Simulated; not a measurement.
# GeH₈N₂Si: single points with varied inputs

Aim: run GeH₈N₂Si under a spread of inputs, and see what each costs and gives.

Program: an electronic-structure code, Gaussian basis. Level of theory: the settings change from run to run. These are calculated values, not measurements.

**1. The relaxed structure**

An earlier PBE0-D4 in a triple-zeta def2 set relaxation fixed the geometry.

SMILES `N[SiH2][GeH2][NH2]`, 12 atoms, charge 0, spin multiplicity 1.

Atoms are counted from 1 here; the program's logs count them from 0.

Bond lengths: N1–Si2 1.727 Å, N1–H5 1.007 Å, N1–H6 1.007 Å, Si2–Ge3 2.402 Å, Si2–H7 1.490 Å, Si2–H8 1.490 Å, Ge3–N4 1.859 Å, Ge3–H9 1.543 Å, Ge3–H10 1.544 Å, N4–H11 1.012 Å, N4–H12 1.012 Å. Angles: Si2–N1–H5 119.3°, Si2–N1–H6 120.1°, H5–N1–H6 110.8°, N1–Si2–Ge3 114.9°, N1–Si2–H7 108.4°, N1–Si2–H8 106.5°, Ge3–Si2–H7 109.6°, Ge3–Si2–H8 108.1°, H7–Si2–H8 109.3°, Si2–Ge3–N4 113.5°, Si2–Ge3–H9 112.3°, Si2–Ge3–H10 110.9°, N4–Ge3–H9 105.8°, N4–Ge3–H10 105.2°, H9–Ge3–H10 108.7°, Ge3–N4–H11 112.9°, Ge3–N4–H12 113.0°, H11–N4–H12 107.7°.

As a file:

```
N    -1.8703    0.5448    0.9626
Si   -0.8816   -0.8311    0.6269
Ge    0.8261   -0.4718   -1.0230
N     1.9989    0.9041   -0.5903
H    -1.5120    1.2770    1.5541
H    -2.4679    0.9239    0.2456
H    -1.7650   -1.9509    0.1955
H    -0.2160   -1.1961    1.9087
H     1.7060   -1.7216   -1.2366
H     0.2067   -0.0645   -2.3777
H     1.5379    1.7997   -0.4949
H     2.5144    0.7311    0.2630
```

**2. PBEsol/aug-cc-pVTZ**

Options: density fitting with cc-pVTZ-jkfit, D4 dispersion.

Contents of in.yaml:

```yaml
crystal:
  periodic: [false, false, false]
  atoms:
    - {symbol: N, position_ang: [-1.870311, 0.544820, 0.962626]}
    - {symbol: Si, position_ang: [-0.881600, -0.831136, 0.626855]}
    - {symbol: Ge, position_ang: [0.826139, -0.471759, -1.022962]}
    - {symbol: N, position_ang: [1.998853, 0.904149, -0.590322]}
    - {symbol: H, position_ang: [-1.512003, 1.276997, 1.554086]}
    - {symbol: H, position_ang: [-2.467857, 0.923914, 0.245564]}
    - {symbol: H, position_ang: [-1.765042, -1.950937, 0.195489]}
    - {symbol: H, position_ang: [-0.216028, -1.196090, 1.908727]}
    - {symbol: H, position_ang: [1.706011, -1.721602, -1.236597]}
    - {symbol: H, position_ang: [0.206701, -0.064472, -2.377671]}
    - {symbol: H, position_ang: [1.537855, 1.799681, -0.494851]}
    - {symbol: H, position_ang: [2.514381, 0.731134, 0.262957]}
basis:
  gaussian: {orbitals: aug-cc-pVTZ, fitting: {mean_field: cc-pVTZ-jkfit}}
hamiltonian: {xc: {name: PBEsol}, dispersion: d4}
output: {forces: true}
```

Command:

```bash
dft run in.yaml --threads 4 --pin off --events-out ev --progress --plain --max-ram 10444MiB
```

Output, cut to the lines that bear on the results:

```text
Functional definition: PBEsol
  name "PBEsol"
  cite "Perdew et al., Phys. Rev. Lett. 100, 136406 (2008) doi:10.1103/PhysRevLett.100.136406"
  cite "Perdew, Burke & Ernzerhof, Phys. Rev. Lett. 77, 3865 (1996) doi:10.1103/PhysRevLett.77.3865"
  parent pbesol
[...]
726 factors; integrals over basis functions are off by at most 7.3e-1 eV
[...]
mean field -67425.79111705 eV, -2477.8521207087 hartree, gradient 5.8e-5 eV, S^2 0.000000; 0 other end points of the search recorded, 0 dependent functions left out
[...]
reference -67425.79119865 eV, -2477.8521237075 hartree; 34, 34 occupied and 351, 351 virtual orbitals, 726 factors
Total energy: -67425.87605480 eV, -2477.8552421136 hartree
Atom 0 at    -1.870311     0.544820     0.962626 Å, force    -0.123254    -0.215751     0.147982 eV/Å
Atom 1 at    -0.881600    -0.831136     0.626855 Å, force     0.249574    -0.046309    -0.221962 eV/Å
Atom 2 at     0.826139    -0.471759    -1.022962 Å, force    -0.085024    -0.027751     0.099831 eV/Å
Atom 3 at     1.998853     0.904149    -0.590322 Å, force     0.063951    -0.245239    -0.430140 eV/Å
Atom 4 at    -1.512003     1.276997     1.554086 Å, force     0.167227     0.338085     0.267925 eV/Å
Atom 5 at    -2.467857     0.923914     0.245564 Å, force    -0.271611     0.175849    -0.327707 eV/Å
Atom 6 at    -1.765042    -1.950937     0.195489 Å, force    -0.161507    -0.196214    -0.067342 eV/Å
Atom 7 at    -0.216028    -1.196090     1.908727 Å, force     0.105265    -0.059363     0.214668 eV/Å
Atom 8 at     1.706011    -1.721602    -1.236597 Å, force     0.071661    -0.070199    -0.023618 eV/Å
Atom 9 at     0.206701    -0.064472    -2.377671 Å, force    -0.025217     0.033630    -0.082754 eV/Å
Atom 10 at     1.537855     1.799681    -0.494851 Å, force    -0.219937     0.404658     0.035100 eV/Å
Atom 11 at     2.514381     0.731134     0.262957 Å, force     0.228872    -0.091396     0.388018 eV/Å
Dipole moment:    -0.171329     0.296973     0.196770 e Å
```

Wall time 4.3 s (4 threads of AMD EPYC 7B13, shared host); peak memory 0.8 GiB.

Largest force 0.499 eV/Å, dipole 1.90 D.

**3. B3LYP/aug-cc-pVDZ**

This run has charge +1, multiplicity 2.

in.yaml, as its differences from that of step 2:

```diff
@@ -16,4 +16,6 @@
 basis:
-  gaussian: {orbitals: aug-cc-pVTZ, fitting: {mean_field: cc-pVTZ-jkfit}}
-hamiltonian: {xc: {name: PBEsol}, dispersion: d4}
+  gaussian: {orbitals: aug-cc-pVDZ}
+total_charge: 1
+magnetization: {spin_polarized: true, initial_magnetization: 1}
+hamiltonian: {xc: {name: B3LYP}}
 output: {forces: true}
```

Launched as before.

Output, cut to the lines that bear on the results:

```text
Functional definition: B3LYP
  name "B3LYP"
  cite "Stephens, Devlin, Chabalowski & Frisch, J. Phys. Chem. 98, 11623 (1994) doi:10.1021/j100096a001"
  cite "Becke, Phys. Rev. A 38, 3098 (1988) doi:10.1103/PhysRevA.38.3098"
  cite "Lee, Yang & Parr, Phys. Rev. B 37, 785 (1988) doi:10.1103/PhysRevB.37.785"
  cite "Vosko, Wilk & Nusair, Can. J. Phys. 58, 1200 (1980) doi:10.1139/p80-159"
[...]
1814 factors; integrals over basis functions are off by at most 9.6e-4 eV
[...]
mean field -67500.28278470 eV, -2480.5896390026 hartree, gradient 2.6e-5 eV, S^2 0.759182; 0 other end points of the search recorded, 0 dependent functions left out
[...]
reference -67500.28311837 eV, -2480.5896512647 hartree; 34, 33 occupied and 147, 148 virtual orbitals, 1814 factors
Total energy: -67500.28311837 eV, -2480.5896512647 hartree
[...]
Atom 2 at     0.826139    -0.471759    -1.022962 Å, force     1.191987    -0.015938    -1.956138 eV/Å
Atom 3 at     1.998853     0.904149    -0.590322 Å, force    -0.901959    -0.469301     0.576703 eV/Å
Atom 4 at    -1.512003     1.276997     1.554086 Å, force    -0.002959     0.353397     0.415513 eV/Å
Atom 5 at    -2.467857     0.923914     0.245564 Å, force    -0.546796     0.154223    -0.173987 eV/Å
Atom 6 at    -1.765042    -1.950937     0.195489 Å, force     0.142098     0.054073    -0.472170 eV/Å
Atom 7 at    -0.216028    -1.196090     1.908727 Å, force     0.250301     0.114382    -0.119613 eV/Å
Atom 8 at     1.706011    -1.721602    -1.236597 Å, force    -0.170884    -0.093180     0.338265 eV/Å
Atom 9 at     0.206701    -0.064472    -2.377671 Å, force    -0.220863     0.052720     0.202517 eV/Å
Atom 10 at     1.537855     1.799681    -0.494851 Å, force     0.151934     0.618493    -0.231138 eV/Å
Atom 11 at     2.514381     0.731134     0.262957 Å, force     0.669474     0.054099     0.181271 eV/Å
Dipole moment:    -0.269471     0.444967     0.402806 e Å
```

Wall time 7.5 s (4 threads of AMD EPYC 7B13, shared host); peak memory 0.84 GiB.

Largest force 2.291 eV/Å, ⟨S²⟩ 0.759.

**4. r2SCAN50/def2-mTZVPP**

Options: finite nuclei, D4 dispersion, high accuracy.

in.yaml, as its differences from that of step 3:

```diff
@@ -16,6 +16,5 @@
 basis:
-  gaussian: {orbitals: aug-cc-pVDZ}
-total_charge: 1
-magnetization: {spin_polarized: true, initial_magnetization: 1}
-hamiltonian: {xc: {name: B3LYP}}
+  gaussian: {orbitals: def2-mTZVPP, nuclear_model: gaussian}
+hamiltonian: {xc: {name: r2SCAN50}, dispersion: d4}
+accuracy: high
 output: {forces: true}
```

The command is unchanged.

Output:

```text
Functional definition: r2SCAN50
  name "r2SCAN50"
  cite "Bursch, Neugebauer, Ehlert & Grimme, J. Chem. Phys. 156, 134105 (2022) doi:10.1063/5.0086040"
  cite "Furness, Kaplan, Ning, Perdew & Sun, J. Phys. Chem. Lett. 11, 8208 (2020) doi:10.1021/acs.jpclett.0c02405"
  cite "Furness, Kaplan, Ning, Perdew & Sun, J. Phys. Chem. Lett. 11, 9248 (2020) doi:10.1021/acs.jpclett.0c03077"
  parent r2scan
  parameter a = 0.5
  parameter k0 = 0.174
  parameter k1 = 0.065
  parameter a1 = 4.9479
  exchange = (1 - a)*r2scan_x(k0 = k0, k1 = k1, a1 = a1) + a*exact_x
  correlation = r2scan_c
3121 factors; integrals over basis functions are off by at most 2.4e-8 eV
mean field evaluation 1: about -67497.0008 eV, gradient 6.0e1 eV
mean field evaluation 2: about -67495.1511 eV, gradient 6.4e1 eV
mean field evaluation 4: about -67503.5944 eV, gradient 1.7e0 eV
mean field evaluation 8: about -67503.6189 eV, gradient 8.4e-2 eV
mean field evaluation 16: about -67503.6189 eV, gradient 2.6e-5 eV
mean field -67503.61889521 eV, -2480.7122388025 hartree, gradient 8.4e-8 eV, S^2 0.000000; 0 other end points of the search recorded, 0 dependent functions left out
the calculation of the forces begins
reference -67503.61889576 eV, -2480.7122388229 hartree; 34, 34 occupied and 117, 117 virtual orbitals, 3121 factors
Total energy: -67503.69980211 eV, -2480.7152120765 hartree
Atom 0 at    -1.870311     0.544820     0.962626 Å, force     0.001365     0.203496    -0.072652 eV/Å
Atom 1 at    -0.881600    -0.831136     0.626855 Å, force    -0.039400    -0.033241     0.109648 eV/Å
Atom 2 at     0.826139    -0.471759    -1.022962 Å, force     0.113135     0.067993    -0.126560 eV/Å
Atom 3 at     1.998853     0.904149    -0.590322 Å, force    -0.145406     0.050118     0.269805 eV/Å
Atom 4 at    -1.512003     1.276997     1.554086 Å, force    -0.138700    -0.273940    -0.273670 eV/Å
Atom 5 at    -2.467857     0.923914     0.245564 Å, force     0.269186    -0.121036     0.291600 eV/Å
Atom 6 at    -1.765042    -1.950937     0.195489 Å, force     0.147129     0.185750     0.066722 eV/Å
Atom 7 at    -0.216028    -1.196090     1.908727 Å, force    -0.116380     0.051407    -0.208056 eV/Å
Atom 8 at     1.706011    -1.721602    -1.236597 Å, force    -0.167111     0.223248     0.035420 eV/Å
Atom 9 at     0.206701    -0.064472    -2.377671 Å, force     0.117580    -0.086058     0.238733 eV/Å
Atom 10 at     1.537855     1.799681    -0.494851 Å, force     0.197394    -0.373054     0.002396 eV/Å
Atom 11 at     2.514381     0.731134     0.262957 Å, force    -0.238791     0.105317    -0.333385 eV/Å
Dipole moment:    -0.193089     0.270855     0.203989 e Å
```

It took 10 s on 4 threads of AMD EPYC 7B13, shared host; peak memory 0.86 GiB.

Largest force 0.423 eV/Å, dipole 1.87 D.

**5. r2SCAN50/def2-TZVP**

This run has atoms shaken by 0.03 Å, a grid of angular degree 11, D4 dispersion.

Contents of in.yaml:

```yaml
crystal:
  periodic: [false, false, false]
  atoms:
    - {symbol: N, position_ang: [-1.850535, 0.546342, 0.914819]}
    - {symbol: Si, position_ang: [-0.846364, -0.873176, 0.640439]}
    - {symbol: Ge, position_ang: [0.833611, -0.480961, -1.077124]}
    - {symbol: N, position_ang: [1.986344, 0.923300, -0.567682]}
    - {symbol: H, position_ang: [-1.493980, 1.267038, 1.534162]}
    - {symbol: H, position_ang: [-2.452588, 0.955770, 0.212342]}
    - {symbol: H, position_ang: [-1.756792, -1.953686, 0.214519]}
    - {symbol: H, position_ang: [-0.147854, -1.205460, 1.902758]}
    - {symbol: H, position_ang: [1.742236, -1.712724, -1.240809]}
    - {symbol: H, position_ang: [0.197837, -0.053280, -2.365039]}
    - {symbol: H, position_ang: [1.564710, 1.813860, -0.469443]}
    - {symbol: H, position_ang: [2.483711, 0.758207, 0.252888]}
basis:
  gaussian: {orbitals: def2-TZVP, final_grid: {core_spheres: 5, valence_spheres: 4, degree: 11}}
hamiltonian: {xc: {name: r2SCAN50}, dispersion: d4}
output: {forces: true}
```

Same command.

Output, cut to the lines that bear on the results:

```text
Functional definition: r2SCAN50
  name "r2SCAN50"
  cite "Bursch, Neugebauer, Ehlert & Grimme, J. Chem. Phys. 156, 134105 (2022) doi:10.1063/5.0086040"
  cite "Furness, Kaplan, Ning, Perdew & Sun, J. Phys. Chem. Lett. 11, 8208 (2020) doi:10.1021/acs.jpclett.0c02405"
  cite "Furness, Kaplan, Ning, Perdew & Sun, J. Phys. Chem. Lett. 11, 9248 (2020) doi:10.1021/acs.jpclett.0c03077"
  parent r2scan
[...]
1428 factors; their error is unknown
[...]
mean field -67504.04974670 eV, -2480.7280723028 hartree, gradient 6.3e-5 eV, S^2 0.000000; 0 other end points of the search recorded, 0 dependent functions left out
[...]
reference -67504.04975211 eV, -2480.7280725018 hartree; 34, 34 occupied and 161, 161 virtual orbitals, 1428 factors
Total energy: -67504.13089979 eV, -2480.7310546239 hartree
Atom 0 at    -1.850535     0.546342     0.914819 Å, force     0.605845     0.000605     0.144550 eV/Å
[...]
Atom 2 at     0.833611    -0.480961    -1.077124 Å, force     0.620475     0.392175     1.327612 eV/Å
Atom 3 at     1.986344     0.923300    -0.567682 Å, force    -0.980605    -0.760835    -1.373477 eV/Å
Atom 4 at    -1.493980     1.267038     1.534162 Å, force    -0.279103    -0.524178    -0.471892 eV/Å
Atom 5 at    -2.452588     0.955770     0.212342 Å, force     0.463132    -0.453368     0.394334 eV/Å
Atom 6 at    -1.756792    -1.953686     0.214519 Å, force     0.066954    -0.119801     0.079964 eV/Å
Atom 7 at    -0.147854    -1.205460     1.902758 Å, force    -0.140806     0.047944    -0.049805 eV/Å
Atom 8 at     1.742236    -1.712724    -1.240809 Å, force    -0.086535     0.181872    -0.131072 eV/Å
Atom 9 at     0.197837    -0.053280    -2.365039 Å, force    -0.160465     0.112758    -0.505879 eV/Å
Atom 10 at     1.564710     1.813860    -0.469443 Å, force    -0.401055     0.397071    -0.120099 eV/Å
Atom 11 at     2.483711     0.758207     0.252888 Å, force     0.797794    -0.458949     1.144176 eV/Å
Dipole moment:    -0.180773     0.250908     0.181423 e Å
```

It took 2.8 s on 4 threads of AMD EPYC 7B13, shared host; peak memory 0.55 GiB.

Largest force 1.851 eV/Å, dipole 1.72 D.

(Continued in part 2 of 2.)
